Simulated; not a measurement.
# C5HF7: single points with varied inputs, part 2 of 2

Gaussian basis; the settings change from run to run.

## Step 7: CAM-B3LYP/def2-SVP

This run has unrestricted orbitals, atoms shaken by 0.08 Å, finite nuclei, high accuracy.

The input, in.yaml:

```yaml
crystal:
  periodic: [false, false, false]
  atoms:
    - {symbol: F, position_ang: [-1.331395, -2.232211, -0.535054]}
    - {symbol: C, position_ang: [-0.735444, -1.147753, -0.328178]}
    - {symbol: C, position_ang: [-0.934347, 0.172273, -0.986993]}
    - {symbol: F, position_ang: [-1.846659, 0.383097, -1.904771]}
    - {symbol: C, position_ang: [-0.027494, 1.241795, -0.506934]}
    - {symbol: F, position_ang: [-0.675908, 2.342110, -0.058910]}
    - {symbol: F, position_ang: [0.780432, 1.446962, -1.601440]}
    - {symbol: C, position_ang: [0.762281, 0.449620, 0.751533]}
    - {symbol: F, position_ang: [0.178890, 1.158946, 1.898377]}
    - {symbol: F, position_ang: [1.860355, 0.746164, 0.717615]}
    - {symbol: C, position_ang: [0.337184, -1.062921, 0.577906]}
    - {symbol: F, position_ang: [0.010905, -1.480283, 1.830223]}
    - {symbol: H, position_ang: [1.355386, -1.581872, 0.296846]}
basis:
  gaussian: {orbitals: def2-SVP, nuclear_model: gaussian}
magnetization: {spin_polarized: true, initial_magnetization: 0}
hamiltonian: {xc: {name: CAM-B3LYP}}
accuracy: high
```

Started as:

```console
> dft run in.yaml --threads 4 --pin off --events-out ev --progress --plain --max-ram 66560MiB --backend cpu
```

What it wrote, cut to the lines that bear on the results:

```text
Functional definition: CAM-B3LYP
  name "CAM-B3LYP"
  cite "Yanai, Tew & Handy, Chem. Phys. Lett. 393, 51 (2004) doi:10.1016/j.cplett.2004.06.011"
  cite "Iikura, Tsuneda, Yanai & Hirao, J. Chem. Phys. 115, 3540 (2001) doi:10.1063/1.1383587"
  cite "Becke, Phys. Rev. A 38, 3098 (1988) doi:10.1103/PhysRevA.38.3098"
  cite "Lee, Yang & Parr, Phys. Rev. B 37, 785 (1988) doi:10.1103/PhysRevB.37.785"
  cite "Vosko, Wilk & Nusair, Can. J. Phys. 58, 1200 (1980) doi:10.1139/p80-159"
[...]
  # Exact exchange under (alpha + beta erf(omega r))/r, Becke's under what is left of 1/r.
[...]
4007 factors; integrals over basis functions are off by at most 5.6e-9 eV
542 factors; integrals over basis functions are off by at most 2.2e-9 eV
[...]
mean field -24189.13129599 eV, -888.9341791454 hartree, gradient 7.6e-8 eV, S^2 0.000000; 1 other end points of the search recorded, 0 dependent functions left out
reference -24189.13131331 eV, -888.9341797821 hartree; 47, 47 occupied and 126, 126 virtual orbitals, 4007 factors
Total energy: -24189.13131331 eV, -888.9341797821 hartree
```

It took 17 s on 4 threads of AMD EPYC 7R13, shared host; peak memory 1.9 GiB.

⟨S²⟩ 0.000.

## Step 8: B3LYP5/def2-mTZVP

This run has charge +1, multiplicity 2.

The input, in.yaml:

```yaml
crystal:
  periodic: [false, false, false]
  atoms:
    - {symbol: F, position_ang: [-1.340966, -2.217894, -0.591171]}
    - {symbol: C, position_ang: [-0.720440, -1.085280, -0.356946]}
    - {symbol: C, position_ang: [-0.947442, 0.071905, -0.966931]}
    - {symbol: F, position_ang: [-1.814862, 0.306859, -1.922894]}
    - {symbol: C, position_ang: [-0.019835, 1.141094, -0.507712]}
    - {symbol: F, position_ang: [-0.657561, 2.265487, -0.147254]}
    - {symbol: F, position_ang: [0.860630, 1.477856, -1.473655]}
    - {symbol: C, position_ang: [0.718180, 0.474533, 0.700259]}
    - {symbol: F, position_ang: [0.264949, 0.995274, 1.843200]}
    - {symbol: F, position_ang: [2.040227, 0.689878, 0.631330]}
    - {symbol: C, position_ang: [0.384175, -1.035226, 0.636348]}
    - {symbol: F, position_ang: [-0.010027, -1.515290, 1.852446]}
    - {symbol: H, position_ang: [1.263373, -1.603997, 0.317682]}
basis:
  gaussian: {orbitals: def2-mTZVP}
total_charge: 1
magnetization: {spin_polarized: true, initial_magnetization: 1}
hamiltonian: {xc: {name: B3LYP5}}
```

Same command.

What it wrote, cut to the lines that bear on the results:

```text
Functional definition: B3LYP5
  name "B3LYP5"
  cite "Stephens, Devlin, Chabalowski & Frisch, J. Phys. Chem. 98, 11623 (1994) doi:10.1021/j100096a001"
  cite "Becke, Phys. Rev. A 38, 3098 (1988) doi:10.1103/PhysRevA.38.3098"
  cite "Lee, Yang & Parr, Phys. Rev. B 37, 785 (1988) doi:10.1103/PhysRevB.37.785"
  cite "Vosko, Wilk & Nusair, Can. J. Phys. 58, 1200 (1980) doi:10.1139/p80-159"
[...]
1965 factors; their error is unknown
[...]
mean field -24206.24767880 eV, -889.5631946118 hartree, gradient 1.2e-5 eV, S^2 0.751978; 3 other end points of the search recorded, 0 dependent functions left out
reference -24206.24790830 eV, -889.5632030461 hartree; 47, 46 occupied and 184, 185 virtual orbitals, 1965 factors
Total energy: -24206.24790830 eV, -889.5632030461 hartree
```

Wall time 15 s (4 threads of AMD EPYC 7R13, shared host); peak memory 1.4 GiB.

⟨S²⟩ 0.752.

## Step 9: CCSD(T)/def2-SVP

Set apart from the defaults: high accuracy, the search for lower states set to full.

Changes to in.yaml since step 8:

```diff
@@ -17,5 +17,6 @@
 basis:
-  gaussian: {orbitals: def2-mTZVP}
-total_charge: 1
-magnetization: {spin_polarized: true, initial_magnetization: 1}
-hamiltonian: {xc: {name: B3LYP5}}
+  gaussian: {orbitals: def2-SVP}
+hamiltonian: {xc: {name: HF}}
+correlation: {method: ccsd_t}
+accuracy: high
+scf: {lower_state_search: full}
```

Started as:

```console
> dft run in.yaml --threads 4 --pin off --events-out ev --progress --plain --max-ram 66560MiB --backend cuda --devices 0, --max-vram 37GiB
```

What it wrote, cut to the lines that bear on the results:

```text
Functional definition: HF
  name "HF"
  cite "Fock, Z. Phys. 61, 126 (1930) doi:10.1007/BF01340294"
  parent pbe
[...]
4012 factors; integrals over basis functions are off by at most 1.5e-8 eV
[...]
mean field -24088.08914423 eV, -885.2209485573 hartree, gradient 2.5e-8 eV, S^2 0.000000; 0 other end points of the search recorded, 0 dependent functions left out
12 core orbitals not correlated: weight in the atoms' cores, before any rotation towards them, 1.000 or more for the frozen orbitals, at most 0.000 for the correlated occupied ones
reference -24088.08914423 eV, -885.2209485573 hartree; 35, 35 occupied and 126, 126 virtual orbitals, 4012 factors
second order -51.90783724 eV of doubles, -0.00000000 eV of singles
cycle   1  -51.57799432 eV  change    3.3e-1 eV  update   1.6e-1
[...]
cycle  22  -52.92965932 eV  change   3.5e-11 eV  update  8.9e-10
perturbative correction -1.31571946 eV, -0.0483517985 hartree
Total energy: -24142.33452302 eV, -887.2144294588 hartree
```

Run time: 21 s. Hardware: 1 × H100 (card shared with other runs) with 4 threads of AMD EPYC 7R13, shared host; peak host memory 1 GiB.

T1 0.012.

## Step 10: wB97X/aug-cc-pVDZ

Options: charge -1, multiplicity 2, restricted open-shell orbitals.

Changes to in.yaml since step 9:

```diff
@@ -17,6 +17,6 @@
 basis:
-  gaussian: {orbitals: def2-SVP}
-hamiltonian: {xc: {name: HF}}
-correlation: {method: ccsd_t}
-accuracy: high
-scf: {lower_state_search: full}
+  gaussian: {orbitals: aug-cc-pVDZ}
+total_charge: -1
+magnetization: {spin_polarized: false, initial_magnetization: 1}
+hamiltonian: {xc: {name: wB97X}}
+output: {forces: true}
```

The command is unchanged.

What it wrote, cut to the lines that bear on the results:

```text
Functional definition: wB97X
  name "wB97X"
  cite "Chai & Head-Gordon, J. Chem. Phys. 128, 084106 (2008) doi:10.1063/1.2834918"
  cite "Becke, J. Chem. Phys. 107, 8554 (1997) doi:10.1063/1.475007"
[...]
  # The coefficients of nought are those of the uniform gas.
[...]
      + exact_x_lr(omega)
[...]
      + integral(e_c_pw_opposite_spin*poly(b97_u_opposite, 1, cos1, cos2, cos3, cos4))
2482 factors; their error is unknown
931 factors; integrals over basis functions are off by at most 9.5e-7 eV
[...]
mean field -24214.81280152 eV, -889.8779570664 hartree, gradient 1.6e-5 eV, S^2 0.750000; 6 other end points of the search recorded, 0 dependent functions left out
[...]
reference -24214.81280186 eV, -889.8779570786 hartree; 48, 47 occupied and 237, 238 virtual orbitals, 2482 factors
Total energy: -24214.81280186 eV, -889.8779570786 hartree
[...]
Atom 3 at    -1.814862     0.306859    -1.922894 Å, force    -1.162706     0.357930    -0.946327 eV/Å
Atom 4 at    -0.019835     1.141094    -0.507712 Å, force    -0.339158    -1.470809     0.098332 eV/Å
Atom 5 at    -0.657561     2.265487    -0.147254 Å, force    -0.404979     1.006917     0.243676 eV/Å
Atom 6 at     0.860630     1.477856    -1.473655 Å, force     0.683842     0.537411    -0.558106 eV/Å
Atom 7 at     0.718180     0.474533     0.700259 Å, force    -0.346212    -0.711814    -0.753485 eV/Å
Atom 8 at     0.264949     0.995274     1.843200 Å, force    -0.291017     0.504576     0.822229 eV/Å
Atom 9 at     2.040227     0.689878     0.631330 Å, force     0.624466     0.241598     0.022984 eV/Å
Atom 10 at     0.384175    -1.035226     0.636348 Å, force    -0.321573     0.451710    -1.120200 eV/Å
Atom 11 at    -0.010027    -1.515290     1.852446 Å, force    -0.129292    -0.378033     0.984207 eV/Å
Atom 12 at     1.263373    -1.603997     0.317682 Å, force     0.391697    -0.342163    -0.068953 eV/Å
Dipole moment:    -1.347915     1.668573     0.124697 e Å
```

Run time: 32 s. Hardware: 1 × H100 (card shared with other runs) with 4 threads of AMD EPYC 7R13, shared host; peak host memory 1.2 GiB.

Largest force 1.683 eV/Å.

## Step 11: The runs in one table

```
               level  charge  multiplicity  geometry  functions  energy (eV)   time
   wB97M-V/def2-TZVP       0             1    shaken        378   -24217.513    5 s
r2SCANh/x2c-TZVPPall       1             2    scaled        386   -24223.017  7.5 s
    wPBEh/def2-TZVPP       0             1   relaxed        386   -24206.490   17 s
      BLYP/def2-TZVP       0             1   relaxed        378   -24225.565  3.6 s
        wB97/cc-pVDZ       0             1   relaxed        173   -24215.348  5.5 s
  CAM-B3LYP/def2-SVP       0             1    shaken        173   -24189.131   17 s
   B3LYP5/def2-mTZVP       1             2   relaxed        231   -24206.248   15 s
    CCSD(T)/def2-SVP       0             1   relaxed        173   -24142.335   21 s
   wB97X/aug-cc-pVDZ      -1             2   relaxed        285   -24214.813   32 s
```

## Step 12: Results

The summary covers parts 1 to 2.

| quantity | value |
| --- | --- |
| runs | 9 |
| quickest | BLYP/def2-TZVP, 3.6 s |
| slowest | wB97X/aug-cc-pVDZ, 32 s |
| spread of total energies, same state and geometry | 83.2 eV |

**Reading.** Run time spans a factor of 9, from BLYP/def2-TZVP to wB97X/aug-cc-pVDZ. The jobs differ in tasks and options as well as level. Total energies at one charge and spin differ by 83 eV between levels, so only differences within one level mean anything. At the PBE0-D4/def2-TZVP geometry and in the same state, the sound runs without point charges leave forces up to 0.82 eV/Å (wB97/cc-pVDZ).
